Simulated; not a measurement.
# Ca: other elements on the same sites, part 2 of 4

Aim: put other elements on the sites of Ca (Ca → Zn; Ca → Be), relax each crystal within the symmetry of the start, and see how size, gap and stability follow.

DFT PBE, scalar-relativistic, plane waves, PAW. Earlier steps stand in the parts before.

### 5 Relaxation repeated (Zn)

Input file input.yaml:

```yaml
crystal:
  lattice:
    - [2.7910821287, 0.0, 0.0]
    - [-1.3955410643, 2.4171480275, 0.0]
    - [0.0, 0.0, 8.9227689343]
  atoms:
    - { symbol: Zn, position: [0.0, 0.0, 0.0] }
    - { symbol: Zn, position: [0.3333333333, 0.6666666667, 0.25] }
    - { symbol: Zn, position: [0.0, 0.0, 0.5] }
    - { symbol: Zn, position: [0.6666666667, 0.3333333333, 0.75] }
basis:
  ecutwfc: 420
kpoints:
  mp_grid: { grid: [18, 18, 6] }
hamiltonian:
  xc: pbe
scf:
  occupations: { method: gaussian, width: 0.1 }
output:
  forces: true
  stress: true
  eigenvalues: true
relax:
  adjacent_minimum: "off"
  f_tol: 0.01
  max_steps: 60
  cell: { stress_tol: 0.1 }
```

Launch:

```bash
$ dft run input.yaml --threads 1 --pin off --max-ram 2560MiB --backend cpu --events-out ev --progress --plain --runs-dir out
```

The program printed:

```text
Warning: RAYON_NUM_THREADS=1 ignored (pool sized by the plan → 1); use --threads N
Engine: dft, aarch64-unknown-linux-gnu
Pseudopotentials: kind: paw
Pseudopotential: Zn, paw, valence charge 12, recommended cutoff 420 eV (normal), Zn.paw
Functional definition: PBE
  parameter kappa = 0.804
  parameter beta = 0.06672455060314922
  exchange = pbe_x(kappa = kappa, mu = beta*pi^2/3)
  correlation = pbe_c(beta = beta)
Crystal: 4 atoms, lattice volume = 60.197 Å³
Basis set: ecut = 420 eV, 1181 PW (Γ), exchange–correlation on 40×40×120 points (8 copies of the dense FFT grid, shifted against one another)
Bands: 29, of which v1, the nominal top of the filled ones, is band 24 counted from 1 (23 counted from 0)
Symmetry: 24 space group operations
Space group: P63/mmc (ITA 194), of the structure as read, at distance tolerance 3.9e-5 Å
k-points: 148 of 1944
Non-local potential: Zn, projectors of the file, l = 0: 2, l = 1: 2, l = 2: 3, l = 3: 1
PAW form: soft (Blöchl's): semilocal exchange-correlation on the pseudo side does not see the compensation charge
PAW one-centre angular grid: Zn, 590 points (default); XC on 64 Gauss nodes
Initial density: superposition of atomic densities (neutral atoms: chi_scale 0, normalization atom), corrected by the library's trained network
Initial wavefunctions: pseudopotential atomic-orbital guess
Functional: x = pbe(κ = 0.804, μ = 0.2195149727645171), c = pbe(β = 0.06672455060314922)
SCF iter   1: F=—  HF=-13276.032949 eV  |F-HF|=—  |Δ(HF+E_count)|=         —  Δρ=1.36e-3  dr2=1.22e-3  ethr=1.77e-3  ⟨swp⟩=6.0  Hψ=17936  notcnv=0
preconditioner: auto → Kerker (q_TF=auto, 2.627 Å⁻¹)  [metal: Δε(μ)=0.014 eV  Ē_g=11.307 eV  σ=0.100 eV  W_gap=0.08  n_scr=12 (ndim 8)  ℏωp=33.2 eV  f_vac=0.000  D(μ)=1.15/eV (n_scr^D=4)]
SCF iter   2: F=—  HF=-13276.033791 eV  |F-HF|=—  |Δ(HF+E_count)|=   8.42e-4  Δρ=7.52e-4  dr2=4.38e-4  ethr=2.55e-6  ⟨swp⟩=2.1  Hψ=8912  notcnv=0
SCF iter   3: F=—  HF=-13276.033798 eV  |F-HF|=—  |Δ(HF+E_count)|=   7.57e-6  Δρ=4.91e-4  dr2=2.33e-4  ethr=9.13e-7  ⟨swp⟩=2.6  Hψ=8129  notcnv=0
SCF iter   4: F=—  HF=-13276.033781 eV  |F-HF|=—  |Δ(HF+E_count)|=   1.79e-5  Δρ=8.08e-5  dr2=4.50e-6  ethr=4.86e-7  ⟨swp⟩=2.9  Hψ=7649  notcnv=0
SCF iter   5: F=—  HF=-13276.033778 eV  |F-HF|=—  |Δ(HF+E_count)|=   2.63e-6  Δρ=4.53e-5  dr2=8.90e-7  ethr=9.38e-9  ⟨swp⟩=2.0  Hψ=7676  notcnv=0
SCF iter   6: F=—  HF=-13276.033778 eV  |F-HF|=—  |Δ(HF+E_count)|=   3.49e-7  Δρ=2.05e-5  dr2=1.61e-7  ethr=1.85e-9  ⟨swp⟩=2.0  Hψ=7680  notcnv=0
SCF iter   7: F=-13276.033777 eV  HF=-13276.033777 eV  |F-HF|=2.17e-8  |Δ(HF+E_count)|=   6.76e-8  Δρ=1.07e-5  dr2=3.19e-8  ethr=2.08e-10  ⟨swp⟩=7.5  Hψ=21922  notcnv=0
SCF 1 converged in 7 iterations: F = -13276.033777 eV  dr2 = 3.19e-8
relax step   1: F+E_penalty+E_count = -13276.03377747 eV  Δ(F+E_penalty+E_count) = +0.000e0 eV  max|allowed force component| = 3.701e-17 eV/Å  Δτ_max = 0.0000 Å  P = -0.031 GPa  Ω = 60.197 Å³  (7 SCF iters, dr2 threshold 1.00e-7 eV, accepted)
Crystal: 4 atoms, lattice volume = 60.163 Å³
Basis set: ecut = 420 eV, 1169 PW (Γ), exchange–correlation on 40×40×120 points (8 copies of the dense FFT grid, shifted against one another)
Initial density: handed on by an earlier stage of this run
Initial wavefunctions: those handed on with the density
iter 1 solved again at ethr=2.18e-8 eV; its pass at ethr=3.10e-3 eV (dr2=1.05e-5 eV) is discarded
SCF iter   1: F=—  HF=-13276.034381 eV  |F-HF|=—  |Δ(HF+E_count)|=         —  Δρ=1.47e-4  dr2=1.14e-5  ethr=2.18e-8  ⟨swp⟩=3.0  Hψ=23592  notcnv=0
preconditioner: auto → Kerker (q_TF=auto, 2.628 Å⁻¹)  [metal: Δε(μ)=0.005 eV  Ē_g=11.299 eV  σ=0.100 eV  W_gap=0.03  n_scr=12 (ndim 8)  ℏωp=33.2 eV  f_vac=0.000  D(μ)=1.24/eV (n_scr^D=4)]
SCF iter   2: F=—  HF=-13276.034379 eV  |F-HF|=—  |Δ(HF+E_count)|=   1.96e-6  Δρ=9.66e-5  dr2=5.21e-6  ethr=2.18e-8  ⟨swp⟩=1.0  Hψ=4292  notcnv=0
SCF iter   3: F=—  HF=-13276.034380 eV  |F-HF|=—  |Δ(HF+E_count)|=   6.36e-7  Δρ=5.97e-5  dr2=1.33e-6  ethr=1.08e-8  ⟨swp⟩=2.0  Hψ=7245  notcnv=0
SCF iter   4: F=-13276.034379 eV  HF=-13276.034379 eV  |F-HF|=1.86e-8  |Δ(HF+E_count)|=   8.25e-7  Δρ=1.09e-5  dr2=3.56e-8  ethr=7.47e-10  ⟨swp⟩=3.0  Hψ=19560  notcnv=0
SCF 2 converged in 4 iterations: F = -13276.034379 eV  dr2 = 3.56e-8
relax step   2: F+E_penalty+E_count = -13276.03437902 eV  Δ(F+E_penalty+E_count) = -6.015e-4 eV  max|allowed force component| = 1.295e-16 eV/Å  Δτ_max = 0.0000 Å  P = -0.000 GPa  Ω = 60.163 Å³  energy of the carried Pulay correction = +3.568e-5 eV  (4 SCF iters, dr2 threshold 3.59e-7 eV, accepted)
Crystal: 4 atoms, lattice volume = 60.150 Å³
iter 1 solved again at ethr=1.93e-8 eV; its pass at ethr=3.10e-3 eV (dr2=9.27e-6 eV) is discarded
SCF iter   1: F=—  HF=-13276.035025 eV  |F-HF|=—  |Δ(HF+E_count)|=         —  Δρ=1.40e-4  dr2=1.07e-5  ethr=1.93e-8  ⟨swp⟩=3.0  Hψ=23826  notcnv=0
preconditioner: auto → Kerker (q_TF=auto, 2.628 Å⁻¹)  [metal: Δε(μ)=0.025 eV  Ē_g=11.298 eV  σ=0.100 eV  W_gap=0.14  n_scr=12 (ndim 8)  ℏωp=33.2 eV  f_vac=0.000  D(μ)=1.31/eV (n_scr^D=4)]
SCF iter   2: F=—  HF=-13276.035024 eV  |F-HF|=—  |Δ(HF+E_count)|=   1.27e-6  Δρ=9.64e-5  dr2=5.28e-6  ethr=1.93e-8  ⟨swp⟩=1.0  Hψ=4292  notcnv=0
SCF iter   3: F=—  HF=-13276.035024 eV  |F-HF|=—  |Δ(HF+E_count)|=   1.29e-7  Δρ=3.34e-5  dr2=3.57e-7  ethr=8.33e-10  ⟨swp⟩=3.1  Hψ=19986  notcnv=0
SCF iter   4: F=-13276.035024 eV  HF=-13276.035024 eV  |F-HF|=8.43e-9  |Δ(HF+E_count)|=   2.68e-7  Δρ=7.74e-6  dr2=1.42e-8  ethr=7.44e-10  ⟨swp⟩=5.5  Hψ=19974  notcnv=0
SCF 3 converged in 4 iterations: F = -13276.035024 eV  dr2 = 1.42e-8
relax step   3: F+E_penalty+E_count = -13276.03502393 eV  Δ(F+E_penalty+E_count) = -6.449e-4 eV  max|allowed force component| = 1.018e-16 eV/Å  Δτ_max = 0.0000 Å  P = +0.003 GPa  Ω = 60.150 Å³  energy of the carried Pulay correction = +5.667e-5 eV  (4 SCF iters, dr2 threshold 4.00e-7 eV, accepted)
[... 11 lines left out ...]
relax step   4: F+E_penalty+E_count = -13276.04414755 eV  Δ(F+E_penalty+E_count) = -9.124e-3 eV  max|allowed force component| = 6.476e-17 eV/Å  Δτ_max = 0.0000 Å  P = +0.346 GPa  Ω = 59.913 Å³  energy of the carried Pulay correction = +3.921e-4 eV  (6 SCF iters, dr2 threshold 4.00e-7 eV, accepted)
[... 11 lines left out ...]
relax step   5: F+E_penalty+E_count = -13276.04206053 eV  Δ(F+E_penalty+E_count) = +2.087e-3 eV  max|allowed force component| = 1.619e-16 eV/Å  Δτ_max = 0.0000 Å  P = -0.633 GPa  Ω = 60.869 Å³  energy of the carried Pulay correction = -2.143e-4 eV  (6 SCF iters, dr2 threshold 4.00e-7 eV, rejected (line search))
[... 12 lines left out ...]
relax step   6: F+E_penalty+E_count = -13276.04377495 eV  Δ(F+E_penalty+E_count) = +3.726e-4 eV  max|allowed force component| = 1.295e-16 eV/Å  Δτ_max = 0.0000 Å  P = +0.011 GPa  Ω = 60.237 Å³  energy of the carried Pulay correction = +2.006e-4 eV  (8 SCF iters, rejected (line search))
[... 12 lines left out ...]
relax step   7: F+E_penalty+E_count = -13276.04425251 eV  Δ(F+E_penalty+E_count) = -1.050e-4 eV  max|allowed force component| = 2.220e-16 eV/Å  Δτ_max = 0.0000 Å  P = -0.011 GPa  Ω = 60.227 Å³  energy of the carried Pulay correction = +1.820e-4 eV  (7 SCF iters, accepted)
[... 8 lines left out ...]
relax step   8: F+E_penalty+E_count = -13276.04428216 eV  Δ(F+E_penalty+E_count) = -2.965e-5 eV  max|allowed force component| = 9.714e-17 eV/Å  Δτ_max = 0.0000 Å  P = -0.028 GPa  Ω = 60.235 Å³  energy of the carried Pulay correction = +1.675e-4 eV  (4 SCF iters, dr2 threshold 2.80e-8 eV, accepted)
Basis set: ecut = 420 eV, 1189 PW (Γ), exchange–correlation on 40×40×128 points (8 copies of the dense FFT grid, shifted against one another)
Initial wavefunctions: pseudopotential atomic-orbital guess (no wavefunctions were taken with the density)
iter 1 solved again at ethr=1.75e-8 eV; its pass at ethr=3.10e-3 eV (dr2=8.40e-6 eV) is discarded
SCF iter   1: F=—  HF=-13276.043604 eV  |F-HF|=—  |Δ(HF+E_count)|=         —  Δρ=6.58e-4  dr2=5.67e-6  ethr=1.75e-8  ⟨swp⟩=3.1  Hψ=30640  notcnv=0
preconditioner: auto → none  [metal: Δε(μ)=0.032 eV  Ē_g=11.322 eV  σ=0.100 eV  W_gap=0.18  n_scr=6 (ndim 8)  ℏωp=33.1 eV  f_vac=0.000  D(μ)=1.12/eV (n_scr^D=4)]
SCF iter   2: F=—  HF=-13276.044278 eV  |F-HF|=—  |Δ(HF+E_count)|=   6.74e-4  Δρ=3.30e-4  dr2=1.60e-6  ethr=1.18e-8  ⟨swp⟩=2.0  Hψ=7524  notcnv=0
SCF iter   3: F=—  HF=-13276.044492 eV  |F-HF|=—  |Δ(HF+E_count)|=   2.14e-4  Δρ=6.03e-5  dr2=1.08e-6  ethr=3.34e-9  ⟨swp⟩=2.0  Hψ=7859  notcnv=0
SCF iter   4: F=—  HF=-13276.044493 eV  |F-HF|=—  |Δ(HF+E_count)|=   1.09e-6  Δρ=3.95e-6  dr2=5.83e-9  ethr=2.25e-9  ⟨swp⟩=2.0  Hψ=7768  notcnv=0
SCF iter   5: F=—  HF=-13276.044493 eV  |F-HF|=—  |Δ(HF+E_count)|=   2.87e-9  Δρ=2.04e-6  dr2=4.45e-10  ethr=1.21e-11  ⟨swp⟩=2.0  Hψ=7785  notcnv=0
SCF iter   6: F=-13276.044493 eV  HF=-13276.044493 eV  |F-HF|=3.73e-10  |Δ(HF+E_count)|=   5.25e-9  Δρ=5.43e-7  dr2=3.96e-11  ethr=1.00e-12  ⟨swp⟩=4.4  Hψ=16240  notcnv=0
SCF 9 converged in 6 iterations: F = -13276.044493 eV  dr2 = 3.96e-11
relax step   9: F+E_penalty+E_count = -13276.04449289 eV  Δ(F+E_penalty+E_count) = -2.107e-4 eV  max|allowed force component| = 9.252e-17 eV/Å  Δτ_max = 0.0000 Å  P = -0.022 GPa  Ω = 60.235 Å³  stress off target by 4.69e-2 GPa  SCF on the basis re-selected at this cell (its energy is not comparable with the rows above)  (6 SCF iters)
basis re-selected at this cell: Δ(F+E_penalty+E_count) = -2.107e-4 eV, ΔP = +0.006 GPa vs the last step (what re-selecting the basis moved, of the pressure what is left beyond the Pulay correction that the steps carried, after the strain that the cell walked since its last selection, with what the two solves' SCF thresholds leave and, on support functions, any second-order correction that the steps lacked; it is no measure of the basis error at this ecutwfc). The dense FFT grid was sized anew with the basis: this SCF ran on 20×20×64 points, the steps before it on 20×20×60, so part of this shift can come from that change (see relax.cell in the input reference). This SCF's stress stands 4.69e-2 GPa from its target on what of the cell is left free (relax.cell.stress_tol is 1.00e-1 GPa) and its largest allowed force component is 9.25e-17 eV/Å (relax.f_tol is 1.00e-2 eV/Å): within both
SCF converged after 6 iterations
Free energy (F): -13276.044493 eV
Harris-Foulkes:  -13276.044493 eV  (|F-HF|=3.73e-10)
Internal energy: -13276.038881 eV  (E = F + TS)
E sigma→0 (E₀):  -13276.041687 eV
Entropy (-TS):   -0.005612 eV (-1.403 meV/atom)
Fermi energy:    11.274453 eV
--- Per-component energies (eV) ---
  E_band       = 202.876952
  E_kinetic    = 523.937900
  E_local      = -6100.154173  (includes V_loc(G=0)·N_el)
  E_nonlocal   = 2442.680187
  E_hartree    = 2557.240995
  E_xc         = -550.827316
  E_vxc        = -210.437023  (∫ρ·V_xc dr)
  E_paw        = -7299.594127  (= ΣΔE_a)
  E_vpaw       = -1567.630546  (= ΣTr[D̂ρ^β])
  E_aug_tail   = -0.001361  (compensation charges beyond the density's cutoff)
  E_ewald      = -4849.320986
  E_smearing   = -0.005612  (= −TS)
  E_closure    = 0.000000  (closes the sum)
  Σ components = -13276.044493   (vs F -13276.044493, Δ=0.00e0)
--- Forces (eV/Å), atoms counted from 1 ---
  atom   1  Zn    -0.00000000    -0.00000000    -0.00000000
  atom   2  Zn    -0.00000000    -0.00000000     0.00000000
  atom   3  Zn     0.00000000    -0.00000000     0.00000000
  atom   4  Zn     0.00000000     0.00000000     0.00000000
  max |Σ_I F_I| component: 7.40e-17 eV/Å
--- Stress (GPa, compression-positive) ---
       -0.046853      -0.000000       0.000000
        0.000000      -0.046853       0.000000
        0.000000       0.000000       0.028410
  P = ⅓ Tr σ = -0.0218 GPa (-0.218 kbar)
--- Band table (eV; the first three rows and the last of 148) ---
  k-point 0: bands = ["0.7329", "2.2505", "2.2583", "2.7338", "3.4549", "3.5366", "3.5366", "3.5452", "3.5452", "3.6019", "3.6019", "3.6164", "3.6164", "3.6460", "3.6468", "3.8710", "3.8710", "3.9908", "3.9908", "4.0382", "4.0382", "4.1689", "4.1689", "7.9669", "9.2531", "17.5867", "17.5870", "27.0163", "27.0163"]
  k-point 1: bands = ["0.7824", "1.8753", "2.5314", "2.7338", "3.4521", "3.4956", "3.5395", "3.5395", "3.5484", "3.5484", "3.5979", "3.5979", "3.6120", "3.6120", "3.8773", "3.8773", "3.9734", "3.9734", "4.0013", "4.0574", "4.0574", "4.1632", "4.1632", "7.2837", "10.0359", "15.8886", "19.3616", "26.8653", "27.0550"]
  k-point 2: bands = ["0.9296", "1.4939", "2.6670", "2.7315", "3.4451", "3.4473", "3.5476", "3.5476", "3.5555", "3.5555", "3.5895", "3.5895", "3.6007", "3.6007", "3.8942", "3.8942", "3.9454", "3.9454", "4.0896", "4.0896", "4.1465", "4.1465", "4.5998", "6.2995", "11.3214", "14.2730", "21.2047", "25.0264", "27.1680"]
  k-point 147: bands = ["3.1535", "3.1535", "3.2610", "3.2610", "3.3606", "3.3606", "3.4217", "3.4217", "3.5711", "3.5711", "3.5771", "3.5771", "3.8074", "3.8074", "3.9152", "3.9152", "4.1270", "4.1270", "4.1633", "4.1633", "10.9573", "10.9573", "11.1621", "11.1621", "11.1799", "11.1799", "14.2303", "14.2303", "14.5663"]
--- Relaxed structure (8 steps of the walk, 6 accepted, 1 SCFs on fresh bases) ---
  F+E_penalty+E_count = -13276.04449289 eV   max|allowed force component| = 9.252e-17 eV/Å   (the final SCF, on the basis selected at the relaxed cell)
  cell:  # Å, volume = 60.2345 Å³
    - [2.7348151348895455, -2.828556845251651e-11, 0.0]
    - [-1.3674075674202768, 2.3684193814826555, 0.0]
    - [0.0, 0.0, 9.299486199287943]
  atoms:
    - { symbol: Zn, position: [9.011892037854797e-35, -3.875992120447852e-34, 1.3911847808773483e-36] }
    - { symbol: Zn, position: [0.3333333333333333, 0.6666666666666667, 0.25] }
    - { symbol: Zn, position: [-3.651742883690303e-34, 1.3362628080802351e-34, 0.5] }
    - { symbol: Zn, position: [0.6666666666666667, 0.3333333333333333, 0.75] }
```

Wall time 1.8 min (1 thread of Arm Neoverse V2, shared host); peak memory 0.48 GiB.

Step by step:

| step | energy from step 1 (eV/cell) | largest force component (eV/Å) | pressure (GPa) | volume (Å³) |
| --- | --- | --- | --- | --- |
| 1 | 0.0000 | 0.0000 | -0.03 | 60.20 |
| 2 | -0.0006 | 0.0000 | 0.00 | 60.16 |
| 3 | -0.0012 | 0.0000 | 0.00 | 60.15 |
| 4 | -0.0104 | 0.0000 | 0.35 | 59.91 |
| 5 | -0.0083 | 0.0000 | -0.63 | 60.87 |
| 6 | -0.0100 | 0.0000 | 0.01 | 60.24 |
| 7 | -0.0105 | 0.0000 | -0.01 | 60.23 |
| 8 | -0.0105 | 0.0000 | -0.03 | 60.23 |
| 9 | -0.0107 | 0.0000 | -0.02 | 60.23 |

Step 1 is the start. Step 9 repeats the geometry before it on a plane-wave basis chosen anew for that cell, so its energy need not be comparable with the rows above. Steps 5, 6 were tried and not accepted.

|  | before | after | change |
| --- | --- | --- | --- |
| a (Å) | 2.791 | 2.735 | -2.0 % |
| b (Å) | 2.791 | 2.735 | -2.0 % |
| c (Å) | 8.923 | 9.299 | +4.2 % |
| volume (Å³/atom) | 15.05 | 15.06 | +0.1 % |
| shortest distance (Å) | 2.752 | 2.735 | -0.6 % |
| space group (0.01 Å) | P6_3/mmc | P6_3/mmc | same |

The run keeps the 24 symmetry operations of the start, so it could not have lowered the symmetry.

### 6 Swap Ca → Be

Be starts from the relaxed positions of Ca, with all lengths scaled by 0.666, a guess from tabulated radii.

### 7 A first look at the start (Be)

Input file input.yaml:

```yaml
crystal:
  lattice:
    - [2.6000500205, 0.0, 0.0]
    - [-1.3000250102, 2.2517093688, 0.0]
    - [0.0, 0.0, 8.5343740028]
  atoms:
    - { symbol: Be, position: [0.0, 0.0, 0.0] }
    - { symbol: Be, position: [0.3333333333, 0.6666666667, 0.25] }
    - { symbol: Be, position: [0.0, 0.0, 0.5] }
    - { symbol: Be, position: [0.6666666667, 0.3333333333, 0.75] }
basis:
  ecutwfc: 420
kpoints:
  mp_grid: { grid: [6, 6, 2] }
hamiltonian:
  xc: pbe
scf:
  occupations: { method: gaussian, width: 0.1 }
output:
  forces: true
  stress: true
  eigenvalues: true
```

Launch:

```bash
$ dft run input.yaml --threads 1 --pin off --max-ram 2560MiB --backend cpu --events-out ev --progress --plain --runs-dir out
```

The program printed (excerpt; [...] marks lines left out):

```text
[...]
SCF converged after 6 iterations
Free energy (F): -368.671307 eV
[...]
E sigma→0 (E₀):  -368.664867 eV
Entropy (-TS):   -0.012879 eV (-3.220 meV/atom)
Fermi energy:    4.226088 eV
[...]
--- Forces (eV/Å), atoms counted from 1 ---
  atom   1  Be    -0.00000000    -0.00000000    -0.00000000
  atom   2  Be     0.00000000    -0.00000000     0.00000000
  atom   3  Be     0.00000000     0.00000000     0.00000000
  atom   4  Be     0.00000000     0.00000000    -0.00000000
[...]
--- Stress (GPa, compression-positive) ---
      -23.378025       0.000000      -0.000000
       -0.000000     -23.378025       0.000000
       -0.000000       0.000000     -29.221854
  P = ⅓ Tr σ = -25.3260 GPa (-253.260 kbar)
--- Band table (eV; the first three rows and the last of 14) ---
  k-point 0: bands = ["-4.4597", "-2.8068", "-2.7595", "1.2299", "3.8282", "11.0783", "11.0797", "16.1865"]
[...]
```

Wall time 0.41 s (1 thread of Arm Neoverse V2, shared host); peak memory 0.25 GiB.

The probe gives pressure -25.3 GPa, largest force 0.00 eV/Å, gap on this mesh none (metal). With stress or forces this large, a rough relaxation on a coarse mesh goes ahead of the careful one.

(Continued in part 3 of 4.)
